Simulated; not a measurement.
# Hf6Pt: from a guess to a relaxed structure, part 2 of 2

Where does this trial cell of Hf6Pt go when cell and atoms are let free?

DFT PBE, scalar-relativistic, plane waves, PAW. The steps go on from the part before.

### Step 4. Final relaxation

The end of the coarse run is made exact in the group found at a tolerance of 0.06 Å and reduced to its primitive cell.

Contents of input.yaml:

```yaml
crystal:
  lattice:
    - [-3.7189805829, 3.7189805829, 3.7189805829]
    - [3.7189805829, -3.7189805829, 3.7189805829]
    - [3.7189805829, 3.7189805829, -3.7189805829]
  atoms:
    - { symbol: Hf, position: [0.666254677, 0.666254677, 0.0] }
    - { symbol: Hf, position: [0.333745323, 0.333745323, 0.0] }
    - { symbol: Hf, position: [0.0, 0.333745323, 0.333745323] }
    - { symbol: Hf, position: [0.0, 0.666254677, 0.666254677] }
    - { symbol: Hf, position: [0.666254677, 0.0, 0.666254677] }
    - { symbol: Hf, position: [0.333745323, 0.0, 0.333745323] }
    - { symbol: Pt, position: [0.0, 0.0, 0.0] }
basis:
  ecutwfc: 420
kpoints:
  mp_grid: { grid: [8, 8, 8] }
hamiltonian:
  xc: pbe
scf:
  occupations: { method: gaussian, width: 0.1 }
output:
  forces: true
  stress: true
  eigenvalues: true
relax:
  adjacent_minimum: "off"
  f_tol: 0.01
  max_steps: 80
  cell: { stress_tol: 0.05 }
```

The run is started by

```
> dft run input.yaml --threads 1 --pin off --max-ram 2560MiB --backend cpu --events-out ev --progress --plain --runs-dir out
```

What it wrote (excerpt; [...] marks lines left out):

```text
Warning: RAYON_NUM_THREADS=1 ignored (pool sized by the plan → 1); use --threads N
[...]
Pseudopotentials: kind: paw
Pseudopotential: Hf, paw, valence charge 26, recommended cutoff 420 eV (normal), Hf.paw
Pseudopotential: Pt, paw, valence charge 18, recommended cutoff 420 eV (normal), Pt.paw
Functional definition: PBE
[...]
Crystal: 7 atoms, lattice volume = 205.746 Å³
Basis set: ecut = 420 eV, 4093 PW (Γ), exchange–correlation on 90×90×90 points (8 copies of the dense FFT grid, shifted against one another)
Bands: 105, of which v1, the nominal top of the filled ones, is band 87 counted from 1 (86 counted from 0)
Symmetry: 48 space group operations
Space group: Im-3m (ITA 229), of the structure as read, at distance tolerance 5.9e-5 Å
k-points: 29 of 512
[...]
SCF iter   1: F=—  HF=-106841.710340 eV  |F-HF|=—  |Δ(HF+E_count)|=         —  Δρ=8.78e-3  dr2=2.04e-1  ethr=1.77e-3  ⟨swp⟩=4.5  Hψ=9248  notcnv=0
[...]
  F+E_penalty+E_count = -106841.67958085 eV   max|allowed force component| = 4.167e-3 eV/Å   (the final SCF, on the basis selected at the relaxed cell)
  cell:  # Å, volume = 207.0223 Å³
    - [-3.726653901386065, 3.726653901386065, 3.726653901386065]
    - [3.726653901386065, -3.726653901386065, 3.726653901386065]
    - [3.726653901386065, 3.726653901386065, -3.726653901386065]
  atoms:
    - { symbol: Hf, position: [0.6666447280651046, 0.6666447280651046, 4.789455722245512e-20] }
    - { symbol: Hf, position: [0.33335527193489545, 0.33335527193489545, 4.789455722245514e-20] }
    - { symbol: Hf, position: [7.28830218602581e-20, 0.33335527193489545, 0.33335527193489545] }
    - { symbol: Hf, position: [7.288302186025814e-20, 0.6666447280651046, 0.6666447280651046] }
    - { symbol: Hf, position: [0.6666447280651046, 5.4141673381905873e-20, 0.6666447280651046] }
    - { symbol: Hf, position: [0.33335527193489545, 5.4141673381906066e-20, 0.33335527193489545] }
    - { symbol: Pt, position: [7.288302186025811e-20, 5.4141673381906174e-20, 4.7894557222455383e-20] }
```

Wall time 5.4 min (1 thread of Intel Xeon at 2.50GHz (Skylake/Cascade Lake), shared host); peak memory 0.79 GiB.

The steps of the relaxation:

```csv
step,energy from step 1 (eV/cell),largest force component (eV/Å),pressure (GPa),volume (Å³)
1,0.0000,0.0463,0.36,205.75
2,-0.0009,0.0385,-0.21,207.57
3,-0.0014,0.0042,0.00,207.02
4,-0.0018,0.0042,0.00,207.02
```

Step 1 is the start. Step 4 repeats the geometry before it on a plane-wave basis chosen anew for that cell, so its energy need not be comparable with the rows above.

Lengths and angles in the start's conventional setting:

|  | before | after | change |
| --- | --- | --- | --- |
| a (Å) | 7.438 | 7.453 | +0.2 % |
| b (Å) | 7.438 | 7.453 | +0.2 % |
| c (Å) | 7.438 | 7.453 | +0.2 % |
| volume (Å³/atom) | 29.39 | 29.57 | +0.6 % |
| shortest distance (Å) | 2.473 | 2.484 | +0.4 % |
| space group (0.01 Å) | Im-3m | Im-3m | same |

Forces and stress were held to the start's 48 operations: a distortion of lower symmetry was not tested.

### Step 5. The same system, input altered

Contents of input.yaml:

```yaml
crystal:
  lattice:
    - [-3.7266539014, 3.7266539014, 3.7266539014]
    - [3.7266539014, -3.7266539014, 3.7266539014]
    - [3.7266539014, 3.7266539014, -3.7266539014]
  atoms:
    - { symbol: Hf, position: [0.6666447281, 0.6666447281, 0.0] }
    - { symbol: Hf, position: [0.3333552719, 0.3333552719, 0.0] }
    - { symbol: Hf, position: [0.0, 0.3333552719, 0.3333552719] }
    - { symbol: Hf, position: [0.0, 0.6666447281, 0.6666447281] }
    - { symbol: Hf, position: [0.6666447281, 0.0, 0.6666447281] }
    - { symbol: Hf, position: [0.3333552719, 0.0, 0.3333552719] }
    - { symbol: Pt, position: [0.0, 0.0, 0.0] }
basis:
  ecutwfc: 420
kpoints:
  mp_grid: { grid: [8, 8, 8] }
hamiltonian:
  xc: pbe
scf:
  occupations: { method: gaussian, width: 0.1 }
  convergence: { dr2_threshold: 1.0e-16 }
  max_iter: 75
output:
  forces: true
  eigenvalues: true
  stress: true
```

The run is started by

```
> dft run input.yaml --threads 1 --pin off --max-ram 2560MiB --backend cpu --events-out ev --progress --plain --runs-dir out
```

What it wrote (excerpt; [...] marks lines left out):

```text
Warning: RAYON_NUM_THREADS=1 ignored (pool sized by the plan → 1); use --threads N
[...]
Pseudopotentials: kind: paw
Pseudopotential: Hf, paw, valence charge 26, recommended cutoff 420 eV (normal), Hf.paw
Pseudopotential: Pt, paw, valence charge 18, recommended cutoff 420 eV (normal), Pt.paw
Functional definition: PBE
[...]
Crystal: 7 atoms, lattice volume = 207.022 Å³
Basis set: ecut = 420 eV, 4093 PW (Γ), exchange–correlation on 90×90×90 points (8 copies of the dense FFT grid, shifted against one another)
Bands: 105, of which v1, the nominal top of the filled ones, is band 87 counted from 1 (86 counted from 0)
Symmetry: 48 space group operations
Space group: Im-3m (ITA 229), of the structure as read, at distance tolerance 5.9e-5 Å
k-points: 29 of 512
[...]
SCF iter   1: F=—  HF=-106841.711620 eV  |F-HF|=—  |Δ(HF+E_count)|=         —  Δρ=8.73e-3  dr2=2.04e-1  ethr=1.77e-3  ⟨swp⟩=4.5  Hψ=9240  notcnv=0
[...]
SCF iter  17: F=-106841.679581 eV  HF=-106841.679581 eV  |F-HF|=0.00e0  |Δ(HF+E_count)|=  4.37e-11  Δρ=6.20e-11  dr2=6.83e-18  ethr=1.00e-12  ⟨swp⟩=7.7  Hψ=9223  notcnv=0
[...]
SCF converged after 17 iterations
Free energy (F): -106841.679581 eV
[...]
E sigma→0 (E₀):  -106841.649118 eV
Entropy (-TS):   -0.060927 eV (-8.704 meV/atom)
Fermi energy:    13.828170 eV
[...]
--- Forces (eV/Å), atoms counted from 1 ---
  atom   1  Hf    -0.00000000     0.00000000    -0.00416732
  atom   2  Hf     0.00000000     0.00000000     0.00416732
  atom   3  Hf     0.00416732     0.00000000    -0.00000000
  atom   4  Hf    -0.00416732    -0.00000000     0.00000000
  atom   5  Hf     0.00000000    -0.00416732     0.00000000
  atom   6  Hf    -0.00000000     0.00416732     0.00000000
  atom   7  Pt    -0.00000000     0.00000000     0.00000000
[...]
--- Stress (GPa, compression-positive) ---
        0.003080      -0.000000       0.000000
        0.000000       0.003080      -0.000000
        0.000000      -0.000000       0.003080
  P = ⅓ Tr σ = 0.0031 GPa (0.031 kbar)
--- Band table (eV; the first three rows and the last of 29) ---
[...]
```

It took 1.9 min on 1 thread of Intel Xeon at 2.50GHz (Skylake/Cascade Lake), shared host; peak memory 0.77 GiB.

### Step 6. Checking the result

This run ends as converged. Convergence says nothing about whether the input makes sense.

The suspect setting: scf.convergence.dr2_threshold is 1.0e-16. The risk: threshold needlessly tight. Here it did no harm, as the sound run's energy shows (within 1 meV an atom).

To undo it: delete scf.convergence.dr2_threshold (the default then holds).

| run | ending | energy change | pressure (GPa) | gap (eV) | force (eV/Å) | cycles | time |
| --- | --- | --- | --- | --- | --- | --- | --- |
| step 4 | converged | 0 | 0.0 | 0.00 | 0.00 | - | 5.4 min |
| altered | converged | 0.0 meV/atom | 0.0 | 0.00 | 0.00 | 17 | 1.9 min |

The changed convergence setting doesn't alter the result here (within 0.5 meV/atom).

### Step 7. Outcome

What follows sums up all 2 parts. Changes of volume or cell count from the first structure of part 1.

| quantity | value |
| --- | --- |
| symmetry at the end (tolerance 0.05 Å) | space group Im-3m (No. 229) |
| conventional cell | a = 7.453 Å, b = 7.453 Å, c = 7.453 Å, α = 90.00°, β = 90.00°, γ = 90.00° |
| volume | 29.57 Å³/atom |
| energy over the elements | +1.36 eV/atom |
| gap on the mesh | none (metal) |

The space group Im-3m (No. 229) is kept, and the volume per atom grows by 51.6 % from the first guess. With a positive formation energy it can't be a ground state. No finished test with a distortion of lower symmetry is shown, so the end may be a saddle point. Spin-orbit coupling is left out for Hf, Pt. Where forces pass 15 eV/Å atoms stand far too close, the PAW spheres overlap strongly and those numbers are rough.
